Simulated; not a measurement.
# CdTe: relaxing cell and atoms, part 2 of 2

The task, for CdTe: 2 runs in a chain (relaxing cell and atoms).

unnamed code; DFT HSE06, scalar-relativistic, plane waves, PAW. The steps go on from the part before.

## Step 3: Cell and atoms relaxed at 2 GPa

It takes the final geometry of step 2.

input.yaml reads:

```yaml
crystal:
  lattice:
    - [4.4026058177, 0.0, 0.0]
    - [-2.2013029089, 3.8127684809, 0.0]
    - [0.0, 0.0, 10.2417839552]
  atoms:
    - { symbol: Cd, position: [0.0, 0.4292867309, 0.6666666667] }
    - { symbol: Cd, position: [0.5707132691, 0.5707132691, 0.0] }
    - { symbol: Cd, position: [0.4292867309, 0.0, 0.3333333333] }
    - { symbol: Te, position: [0.0, 0.4596026643, 0.1666666667] }
    - { symbol: Te, position: [0.5403973357, 0.5403973357, 0.5] }
    - { symbol: Te, position: [0.4596026643, 0.0, 0.8333333333] }
scf:
  occupations: { method: gaussian, width: 0.03 }
output:
  forces: true
  stress: true
  eigenvalues: true
hamiltonian:
  xc: hse06
basis:
  ecutwfc: 450
kpoints:
  mp_grid: { grid: [6, 6, 3] }
relax:
  f_tol: 0.005
  max_steps: 60
  cell: { stress_tol: 0.03, p_target: 2 }
```

Started as:

```console
dft run input.yaml --threads 4 --pin off --max-ram 10240MiB --backend cpu --events-out ev --progress --plain --runs-dir out
```

The log of the run:

```text
Warning: RAYON_NUM_THREADS=4 ignored (pool sized by the plan → 4); use --threads N
Engine: dft, x86_64-unknown-linux-gnu
Pseudopotentials: kind: paw
Pseudopotential: Cd, paw, valence charge 20, recommended cutoff 420 eV (normal), Cd.paw
Pseudopotential: Te, paw, valence charge 16, recommended cutoff 420 eV (normal), Te.paw
Functional definition: HSE06
  parameter a = 0.25
  parameter omega = 0.11/bohr
  exchange = pbe_x - a*pbe_x_sr(omega) + a*exact_x_sr(omega)
  correlation = pbe_c
Crystal: 6 atoms, lattice volume = 171.920 Å³
Basis set: ecut = 450 eV, 3725 PW (Γ), exchange–correlation on 64×64×144 points (8 copies of the dense FFT grid, shifted against one another)
Bands: 65, of which v1, the nominal top of the filled ones, is band 54 counted from 1 (53 counted from 0)
Symmetry: 6 space group operations
Space group: P3121 (ITA 152), of the structure as read, at distance tolerance 5.6e-5 Å
k-points: 17 of 108 (time reversal used)
Non-local potential: Cd, projectors of the file, l = 0: 3, l = 1: 2, l = 2: 2, l = 3: 1
Non-local potential: Te, projectors of the file, l = 0: 2, l = 1: 2, l = 2: 2, l = 3: 2
PAW form: soft (Blöchl's): semilocal exchange-correlation on the pseudo side does not see the compensation charge
PAW frozen core: Cd, regenerated for the run's functional, and the local potential with it (the file was generated under x = pbe(κ = 0.804, μ = 0.2195149727645171), c = pbe(β = 0.06672455060314922))
PAW frozen core: Te, regenerated for the run's functional, and the local potential with it (the file was generated under x = pbe(κ = 0.804, μ = 0.2195149727645171), c = pbe(β = 0.06672455060314922))
PAW one-centre angular grid: Cd, 590 points (default); XC on 64 Gauss nodes
PAW one-centre angular grid: Te, 590 points (default); XC on 64 Gauss nodes
Initial density: superposition of atomic densities (neutral atoms: chi_scale 0, normalization atom), corrected by the library's trained network
Initial wavefunctions: pseudopotential atomic-orbital guess
Functional: x = pbe(κ = 0.804, μ = 0.2195149727645171), c = pbe(β = 0.06672455060314922), warm-up for x = pbe(κ = 0.804, μ = 0.2195149727645171) + 0.25 (exact − pbe) at short range (hse, ω = 0.20786987370883472 Å⁻¹), c = pbe(β = 0.06672455060314922); HSE06 as pw.x's `hse` composes it (authors' and Libxc's form: `xc: wpbeh`)
SCF iter   1: F=—  HF=-45705.072681 eV  |F-HF|=—  |Δ(HF+E_count)|=         —  Δρ=1.54e-3  dr2=5.44e-3  ethr=1.77e-3  ⟨swp⟩=9.5  Hψ=4750  notcnv=0
preconditioner: auto → none  [insulator: Δε(μ)=0.569 eV  Ē_g=11.376 eV  σ=0.030 eV  W_gap=1.00  n_scr=50 (ndim 8)  ℏωp=20.8 eV  f_vac=0.029  D(μ)=0.00/eV (n_scr^D=0)]
iter 2 solved again at ethr=2.08e-7 eV; its pass at ethr=5.03e-6 eV (dr2=2.25e-4 eV) is discarded
SCF iter   2: F=—  HF=-45705.072050 eV  |F-HF|=—  |Δ(HF+E_count)|=   6.32e-4  Δρ=4.61e-4  dr2=2.28e-4  ethr=2.08e-7  ⟨swp⟩=3.4  Hψ=5412  notcnv=0  defer=3
SCF iter   3: F=—  HF=-45705.072175 eV  |F-HF|=—  |Δ(HF+E_count)|=   1.25e-4  Δρ=1.91e-4  dr2=4.48e-5  ethr=2.08e-7  ⟨swp⟩=3.0  Hψ=2677  notcnv=0
SCF iter   4: F=—  HF=-45705.072261 eV  |F-HF|=—  |Δ(HF+E_count)|=   8.62e-5  Δρ=7.69e-5  dr2=7.87e-6  ethr=4.15e-8  ⟨swp⟩=3.0  Hψ=2483  notcnv=0
SCF iter   5: F=—  HF=-45705.072275 eV  |F-HF|=—  |Δ(HF+E_count)|=   1.43e-5  Δρ=1.89e-5  dr2=3.23e-7  ethr=7.28e-9  ⟨swp⟩=3.2  Hψ=2588  notcnv=0
SCF iter   6: F=—  HF=-45705.072386 eV  |F-HF|=—  |Δ(HF+E_count)|=   1.11e-4  Δρ=2.89e-6  dr2=8.19e-9  ethr=2.99e-10  ⟨swp⟩=3.0  Hψ=2490  notcnv=0
SCF iter   7: F=—  HF=-45705.072386 eV  |F-HF|=—  |Δ(HF+E_count)|=   1.66e-8  Δρ=5.82e-7  dr2=4.90e-10  ethr=7.58e-12  ⟨swp⟩=3.6  Hψ=2656  notcnv=0
SCF iter   8: F=-45705.072386 eV  HF=-45705.072386 eV  |F-HF|=7.28e-12  |Δ(HF+E_count)|=  1.46e-10  Δρ=1.53e-7  dr2=1.94e-11  ethr=2.46e-12 (applied; sched 1.00e-12)  ⟨swp⟩=2.1  Hψ=2024  notcnv=0
SCF 1 converged in 8 iterations: F = -45705.072386 eV  dr2 = 1.94e-11
Initial density: handed on by an earlier stage of this run
Initial wavefunctions: those handed on with the density
Functional: x = pbe(κ = 0.804, μ = 0.2195149727645171) + 0.25 (exact − pbe) at short range (hse, ω = 0.20786987370883472 Å⁻¹), c = pbe(β = 0.06672455060314922); HSE06 as pw.x's `hse` composes it (authors' and Libxc's form: `xc: wpbeh`)
Exchange kernel: α = 0.2500, screened, ω = 0.2079 Å⁻¹, Wigner–Seitz truncation, v(0) = 1046.8990 eV·Å³, q-mesh 6×6×3, nearest image of the exchange supercell L = 26.42 Å, pair-density grid 24×24×48, without the augmentation charges, whose exchange is taken in its separable form by FFT convolution over the k-point mesh (sized by the pseudopotential files, 27×27×72 at the most), smooth part of the exact exchange by density-matrix convolution
Frozen-core exchange: fock
iter 1 solved again at ethr=4.71e-5 eV; its pass at ethr=1.00e-1 eV (dr2=5.09e-2 eV) is discarded
SCF iter   1: F=—  HF=-45730.008397 eV  |F-HF|=—  |Δ(HF+E_count)|=         —  Δρ=6.29e-3  dr2=5.15e-2  ethr=4.71e-5  ⟨swp⟩=5.2  Hψ=5426  notcnv=0
preconditioner: auto → none  [insulator: Δε(μ)=1.292 eV  Ē_g=13.203 eV  σ=0.030 eV  W_gap=1.00  n_scr=50 (ndim 8)  ℏωp=20.8 eV  f_vac=0.027  D(μ)=0.00/eV (n_scr^D=0)]
SCF iter   2: F=—  HF=-45729.995138 eV  |F-HF|=—  |Δ(HF+E_count)|=   1.33e-2  Δρ=2.25e-3  dr2=6.37e-3  ethr=4.34e-5  ⟨swp⟩=3.0  Hψ=2470  notcnv=0
SCF iter   3: F=—  HF=-45730.019739 eV  |F-HF|=—  |Δ(HF+E_count)|=   2.46e-2  Δρ=1.61e-3  dr2=2.82e-3  ethr=3.08e-6  ⟨swp⟩=4.1  Hψ=3152  notcnv=0
SCF iter   4: F=—  HF=-45730.019228 eV  |F-HF|=—  |Δ(HF+E_count)|=   5.11e-4  Δρ=4.10e-4  dr2=2.14e-4  ethr=2.48e-6  ⟨swp⟩=3.0  Hψ=2169  notcnv=0
SCF iter   5: F=—  HF=-45730.019715 eV  |F-HF|=—  |Δ(HF+E_count)|=   4.87e-4  Δρ=1.35e-4  dr2=3.25e-5  ethr=1.42e-7  ⟨swp⟩=3.6  Hψ=2574  notcnv=0
SCF iter   6: F=-45730.019705 eV  HF=-45730.019706 eV  |F-HF|=8.35e-7  |Δ(HF+E_count)|=   8.75e-6  Δρ=2.87e-5  dr2=5.38e-6  ethr=2.61e-8  ⟨swp⟩=3.0  Hψ=2231  notcnv=0
SCF 2 stopped early in 6 iterations: F = -45730.019705 eV  dr2 = 5.38e-6
  Residual-converged pass: ⟨swp⟩=4.0  Hψ=3430  notcnv=0  max |occ|·‖R‖ = 6.2e-6 eV (tolerance 6.7e-6 eV)  dr2=5.42e-6  dr2_onsite=2.08e-7  max |Δocc| = 4.9e-229
hybrid outer 1: dexx = +2.907e-2 eV, tail = 2.23e-4 eV
Exchange kernel: α = 0.2500, screened, ω = 0.2079 Å⁻¹, Wigner–Seitz truncation, v(0) = 1046.8990 eV·Å³, q-mesh 6×6×3, nearest image of the exchange supercell L = 26.42 Å, pair-density grid 24×24×48, without the augmentation charges, whose exchange is taken in its separable form by FFT convolution over the k-point mesh (sized by the pseudopotential files, 27×27×72 at the most), smooth part of the exact exchange by density-matrix convolution
Frozen-core exchange: fock
SCF iter   1: F=—  HF=-45730.020076 eV  |F-HF|=—  |Δ(HF+E_count)|=         —  Δρ=5.47e-5  dr2=3.44e-6  ethr=1.03e-6  ⟨swp⟩=6.2  Hψ=2538  notcnv=0
preconditioner: auto → none  [insulator: Δε(μ)=1.364 eV  Ē_g=13.157 eV  σ=0.030 eV  W_gap=1.00  n_scr=50 (ndim 8)  ℏωp=20.8 eV  f_vac=0.028  D(μ)=0.00/eV (n_scr^D=0)]
SCF iter   2: F=—  HF=-45730.020077 eV  |F-HF|=—  |Δ(HF+E_count)|=   8.37e-8  Δρ=2.21e-5  dr2=7.03e-7  ethr=3.01e-9  ⟨swp⟩=4.0  Hψ=3100  notcnv=0
SCF iter   3: F=—  HF=-45730.020076 eV  |F-HF|=—  |Δ(HF+E_count)|=   1.65e-7  Δρ=5.02e-6  dr2=1.32e-7  ethr=4.79e-10  ⟨swp⟩=3.1  Hψ=2451  notcnv=0
SCF iter   4: F=—  HF=-45730.020077 eV  |F-HF|=—  |Δ(HF+E_count)|=   7.86e-7  Δρ=4.14e-6  dr2=5.41e-8  ethr=1.32e-11  ⟨swp⟩=4.4  Hψ=3664  notcnv=0
SCF iter   5: F=—  HF=-45730.020077 eV  |F-HF|=—  |Δ(HF+E_count)|=   2.11e-8  Δρ=6.91e-7  dr2=1.52e-9  ethr=1.32e-11  ⟨swp⟩=4.0  Hψ=2794  notcnv=0
SCF iter   6: F=—  HF=-45730.020077 eV  |F-HF|=—  |Δ(HF+E_count)|=   8.32e-9  Δρ=5.04e-7  dr2=8.69e-10  ethr=3.40e-12 (applied; sched 1.00e-12)  ⟨swp⟩=4.1  Hψ=2562  notcnv=0
SCF iter   7: F=-45730.020077 eV  HF=-45730.020077 eV  |F-HF|=7.28e-12  |Δ(HF+E_count)|=  3.20e-10  Δρ=6.63e-8  dr2=5.33e-11  ethr=2.75e-12 (applied; sched 1.00e-12)  ⟨swp⟩=3.0  Hψ=2104  notcnv=0
SCF 3 stopped early in 7 iterations: F = -45730.020077 eV  dr2 = 5.33e-11
  Residual-converged pass: ⟨swp⟩=3.0  Hψ=2587  notcnv=0  max |occ|·‖R‖ = 4.9e-7 eV (tolerance 5.3e-7 eV)  dr2=5.20e-11  dr2_onsite=4.35e-13  max |Δocc| = 4.3e-232
hybrid outer 2: dexx = +1.319e-6 eV, tail = 8.45e-8 eV, Δε = 3.21e-3 eV (about 1.04e-4 eV left of the loop's levels), ΔF = 2.76e-3 eV/Å (tail 9.75e-4)
Exchange kernel: α = 0.2500, screened, ω = 0.2079 Å⁻¹, Wigner–Seitz truncation, v(0) = 1046.8990 eV·Å³, q-mesh 6×6×3, nearest image of the exchange supercell L = 26.42 Å, pair-density grid 24×24×48, without the augmentation charges, whose exchange is taken in its separable form by FFT convolution over the k-point mesh (sized by the pseudopotential files, 27×27×72 at the most), smooth part of the exact exchange by density-matrix convolution
Frozen-core exchange: fock
SCF iter   1: F=—  HF=-45730.020078 eV  |F-HF|=—  |Δ(HF+E_count)|=         —  Δρ=1.88e-6  dr2=4.13e-9  ethr=3.91e-10  ⟨swp⟩=9.5  Hψ=2906  notcnv=0
SCF iter   2: F=—  HF=-45730.020078 eV  |F-HF|=—  |Δ(HF+E_count)|=  3.93e-10  Δρ=3.13e-7  dr2=1.19e-10  ethr=3.31e-12 (applied; sched 2.76e-12)  ⟨swp⟩=3.9  Hψ=2517  notcnv=0
SCF iter   3: F=—  HF=-45730.020078 eV  |F-HF|=—  |Δ(HF+E_count)|=  9.60e-10  Δρ=1.10e-7  dr2=2.20e-11  ethr=2.77e-12 (applied; sched 1.00e-12)  ⟨swp⟩=2.9  Hψ=2054  notcnv=0
SCF iter   4: F=-45730.020078 eV  HF=-45730.020078 eV  |F-HF|=7.28e-12  |Δ(HF+E_count)|=  1.46e-11  Δρ=2.08e-8  dr2=2.70e-12  ethr=2.59e-12 (applied; sched 1.00e-12)  ⟨swp⟩=2.0  Hψ=2023  notcnv=0
SCF 4 converged in 4 iterations: F = -45730.020078 eV  dr2 = 2.70e-12
  Residual-converged pass: ⟨swp⟩=4.2  Hψ=3468  notcnv=0  max |occ|·‖R‖ = 1.0e-8 eV (tolerance 1.0e-8 eV)  dr2=3.86e-12  dr2_onsite=1.61e-13  max |Δocc| = 2.1e-234
hybrid outer 3: dexx = +1.400e-9 eV, tail = 4.79e-11 eV, Δε = 1.74e-4 eV (about 6.27e-6 eV left of the loop's levels), ΔF = 8.99e-5 eV/Å (tail 2.18e-5)
relax step   1: F+E_penalty+E_count = -45730.02007766 eV  Δ(F+E_penalty+E_count) = +0.000e0 eV  max|allowed force component| = 1.207e-3 eV/Å  Δτ_max = 0.0000 Å  P = +3.988 GPa  Ω = 171.920 Å³  (25 SCF iters, accepted)
[... from here on, the SCF cycles and remarks between the steps are left out ...]
relax step   2: F+E_penalty+E_count = -45730.19364941 eV  Δ(F+E_penalty+E_count) = -1.736e-1 eV  max|allowed force component| = 7.184e-2 eV/Å  Δτ_max = 0.0652 Å  P = +0.023 GPa  Ω = 186.673 Å³  energy of the carried Pulay correction = -8.374e-3 eV  (20 SCF iters, rejected (line search))
relax step   3: F+E_penalty+E_count = -45730.14243677 eV  Δ(F+E_penalty+E_count) = -1.224e-1 eV  max|allowed force component| = 3.946e-2 eV/Å  Δτ_max = 0.0322 Å  P = +2.024 GPa  Ω = 178.552 Å³  energy of the carried Pulay correction = -3.907e-3 eV  (17 SCF iters, accepted)
relax step   4: F+E_penalty+E_count = -45730.17024544 eV  Δ(F+E_penalty+E_count) = -2.781e-2 eV  max|allowed force component| = 3.093e-2 eV/Å  Δτ_max = 0.1000 Å  P = +1.997 GPa  Ω = 179.937 Å³  energy of the carried Pulay correction = -4.692e-3 eV  (20 SCF iters, accepted)
relax step   5: F+E_penalty+E_count = -45730.18190891 eV  Δ(F+E_penalty+E_count) = -1.166e-2 eV  max|allowed force component| = 1.141e-2 eV/Å  Δτ_max = 0.0853 Å  P = +1.979 GPa  Ω = 180.548 Å³  energy of the carried Pulay correction = -5.034e-3 eV  (19 SCF iters, accepted)
relax step   6: F+E_penalty+E_count = -45730.18843771 eV  Δ(F+E_penalty+E_count) = -6.529e-3 eV  max|allowed force component| = 7.170e-3 eV/Å  Δτ_max = 0.0631 Å  P = +1.920 GPa  Ω = 180.994 Å³  energy of the carried Pulay correction = -5.283e-3 eV  (18 SCF iters, accepted)
relax step   7: F+E_penalty+E_count = -45730.18658918 eV  Δ(F+E_penalty+E_count) = +1.849e-3 eV  max|allowed force component| = 4.923e-3 eV/Å  Δτ_max = 0.0295 Å  P = +1.976 GPa  Ω = 180.816 Å³  energy of the carried Pulay correction = -5.184e-3 eV  (16 SCF iters, accepted)
relax step   8: F+E_penalty+E_count = -45730.18561221 eV  Δ(F+E_penalty+E_count) = +9.770e-4 eV  max|allowed force component| = 2.778e-4 eV/Å  Δτ_max = 0.0075 Å  P = +2.002 GPa  Ω = 180.732 Å³  energy of the carried Pulay correction = -5.137e-3 eV  (18 SCF iters, accepted)
relax step   9: F+E_penalty+E_count = -45730.19148361 eV  Δ(F+E_penalty+E_count) = -5.871e-3 eV  max|allowed force component| = 2.772e-4 eV/Å  Δτ_max = 0.0000 Å  P = +2.014 GPa  Ω = 180.732 Å³  stress off target by 1.40e-2 GPa  SCF on the basis re-selected at this cell (its energy is not comparable with the rows above)  (10 SCF iters)
basis re-selected at this cell: Δ(F+E_penalty+E_count) = -5.871e-3 eV, ΔP = +0.011 GPa vs the last step (what re-selecting the basis moved, of the pressure what is left beyond the Pulay correction that the steps carried, after the strain that the cell walked since its last selection, with what the two solves' SCF thresholds leave and, on support functions, any second-order correction that the steps lacked; it is no measure of the basis error at this ecutwfc). This SCF's stress stands 1.40e-2 GPa from its target on what of the cell is left free (relax.cell.stress_tol is 3.00e-2 GPa) and its largest allowed force component is 2.77e-4 eV/Å (relax.f_tol is 5.00e-3 eV/Å): within both
hybrid SCF converged: 2 outer / 10 inner (+0 warm-up), last move |dexx| = 2.87e-9 eV, tail = 1.53e-10 eV
Stability not checked: this state was not tested for a lower state beside it, because the functional holds exact exchange (a hybrid, or Hartree-Fock), whose exchange loop this test does not read (fock_operator; see scf.lower_state_search)
Free energy (F): -45730.191484 eV
Frozen-core exchange: fock
Harris-Foulkes:  -45730.191484 eV  (|F-HF|=0.00e0)
Internal energy: -45730.191484 eV  (E = F + TS)
E sigma→0 (E₀):  -45730.191484 eV
Fermi energy:    9.391001 eV
--- Per-component energies (eV) ---
  E_band       = -2469.794483
  E_kinetic    = 2060.388785
  E_local      = -14736.200926  (includes V_loc(G=0)·N_el)
  E_nonlocal   = -832.210374
  E_hartree    = 7534.043479
  E_xc         = -724.011658
  E_vxc        = -778.370973  (∫ρ·V_xc dr)
  E_exx        = -400.449978  (= α·E_x^exact, valence–valence)
  E_paw        = -26045.896568  (= ΣΔE_a)
  E_vpaw       = -2450.588438  (= ΣTr[D̂ρ^β])
  E_aug_tail   = -0.000029  (compensation charges beyond the density's cutoff)
  E_ewald      = -12583.506067
  E_core_change = -2.348144  (= ΣΔE_core)
  E_smearing   = -0.000000  (= −TS)
  E_closure    = -0.000003  (closes the sum)
  Σ components = -45730.191484   (vs F -45730.191484, Δ=7.28e-12)
--- Forces (eV/Å), atoms counted from 1 ---
  atom   1  Cd    -0.00012955     0.00022438     0.00000000
  atom   2  Cd    -0.00012955    -0.00022438    -0.00000000
  atom   3  Cd     0.00025909     0.00000000     0.00000000
  atom   4  Te     0.00013860    -0.00024006     0.00000000
  atom   5  Te     0.00013860     0.00024006    -0.00000000
  atom   6  Te    -0.00027720    -0.00000000     0.00000000
  max |Σ_I F_I| component: 2.31e-18 eV/Å
--- Stress (GPa, compression-positive) ---
        2.013992      -0.000000       0.000000
       -0.000000       2.013992      -0.000000
        0.000000      -0.000000       2.012615
  P = ⅓ Tr σ = 2.0135 GPa (20.135 kbar)
--- Band table (eV; the first three rows and the last of 17) ---
  k-point 0: bands = ["-98.8398", "-98.8398", "-98.8398", "-58.5666", "-58.5666", "-58.5665", "-58.5531", "-58.5531", "-58.5531", "-58.5511", "-58.5511", "-58.5510", "-29.7263", "-29.7263", "-29.7246", "-29.7133", "-29.7132", "-29.7132", "-29.6840", "-29.6840", "-29.6838", "-29.6653", "-29.6643", "-29.6643", "-29.6563", "-29.6552", "-29.6552", "-3.9133", "-3.1748", "-3.1748", "-1.1895", "-1.1895", "-1.0265", "-1.0020", "-1.0020", "-0.9631", "-0.9483", "-0.9180", "-0.9180", "-0.8991", "-0.8885", "-0.8885", "-0.8187", "-0.6753", "-0.6753", "4.4756", "4.4756", "6.8042", "8.2090", "8.2090", "8.2891", "8.2891", "8.4238", "8.7846", "9.9333", "12.1786", "12.1786", "14.0030", "14.0030", "14.6153", "14.6153", "15.6116", "16.0707", "16.2245", "16.4467"]
[... 3 lines left out ...]
--- Relaxed structure (8 steps of the walk, 7 accepted, 1 SCFs on fresh bases) ---
  F+E_penalty+E_count = -45730.19148361 eV   max|allowed force component| = 2.772e-4 eV/Å   (the final SCF, on the basis selected at the relaxed cell)
  cell:  # Å, volume = 180.7315 Å³
    - [4.495862401144925, 2.9479145397156e-11, 1.1754173333221698e-17]
    - [-2.247931200597992, 3.8935310512960704, -5.877086666637932e-18]
    - [2.734373887575099e-17, 1.0654547038161079e-28, 10.324695441398429]
  atoms:
    - { symbol: Cd, position: [-3.181022801020184e-17, 0.4996702387517741, 0.6666666666666666] }
    - { symbol: Cd, position: [0.500329761248226, 0.5003297612482261, -1.3795031403033545e-18] }
    - { symbol: Cd, position: [0.49967023875177397, 3.536020355666515e-18, 0.3333333333333333] }
    - { symbol: Te, position: [-5.652481432990106e-17, 0.4998528380033972, 0.16666666666666663] }
    - { symbol: Te, position: [0.5001471619966027, 0.5001471619966028, 0.49999999999999994] }
    - { symbol: Te, position: [0.4998528380033971, 1.6784512109477684e-18, 0.8333333333333333] }
```

It took 17 min on 4 threads of Intel Xeon Platinum 8375C at 2.90GHz (Ice Lake), shared host; peak memory 5.9 GiB.

The steps of the relaxation:

| step | energy from step 1 (eV/cell) | largest force component (eV/Å) | pressure (GPa) | volume (Å³) |
| --- | --- | --- | --- | --- |
| 1 | 0.0000 | 0.0012 | 3.99 | 171.92 |
| 2 | -0.1736 | 0.0718 | 0.02 | 186.67 |
| 3 | -0.1224 | 0.0395 | 2.02 | 178.55 |
| 4 | -0.1502 | 0.0309 | 2.00 | 179.94 |
| 5 | -0.1618 | 0.0114 | 1.98 | 180.55 |
| 6 | -0.1684 | 0.0072 | 1.92 | 180.99 |
| 7 | -0.1665 | 0.0049 | 1.98 | 180.82 |
| 8 | -0.1655 | 0.0003 | 2.00 | 180.73 |
| 9 | -0.1714 | 0.0003 | 2.01 | 180.73 |

Step 1 is the start. Step 9 repeats the geometry before it on a plane-wave basis chosen anew for that cell, so its energy need not be comparable with the rows above. Step 2 was tried and not accepted.

«Before» is this run's own start.

|  | before | after | change |
| --- | --- | --- | --- |
| a (Å) | 4.403 | 4.496 | +2.1 % |
| b (Å) | 4.403 | 4.496 | +2.1 % |
| c (Å) | 10.242 | 10.325 | +0.8 % |
| volume (Å³/atom) | 28.65 | 30.12 | +5.1 % |
| shortest distance (Å) | 2.766 | 2.831 | +2.3 % |
| space group (0.01 Å) | P3_121 | P6_422 | changed |

Forces and stress were held to the start's 6 operations: a distortion of lower symmetry was not tested.

## Step 4: The runs side by side

This closing draws on all 2 parts.

```
step  volume (Å³/atom)  pressure (GPa)  energy above the lowest (meV/atom)  gap on the mesh (eV)    time
   2             28.65             4.0                                28.6                  1.36  29 min
   3             30.12             2.0                                 0.0                  1.09  17 min
```

These runs have no spin-orbit coupling; with Te it would split and shift bands.
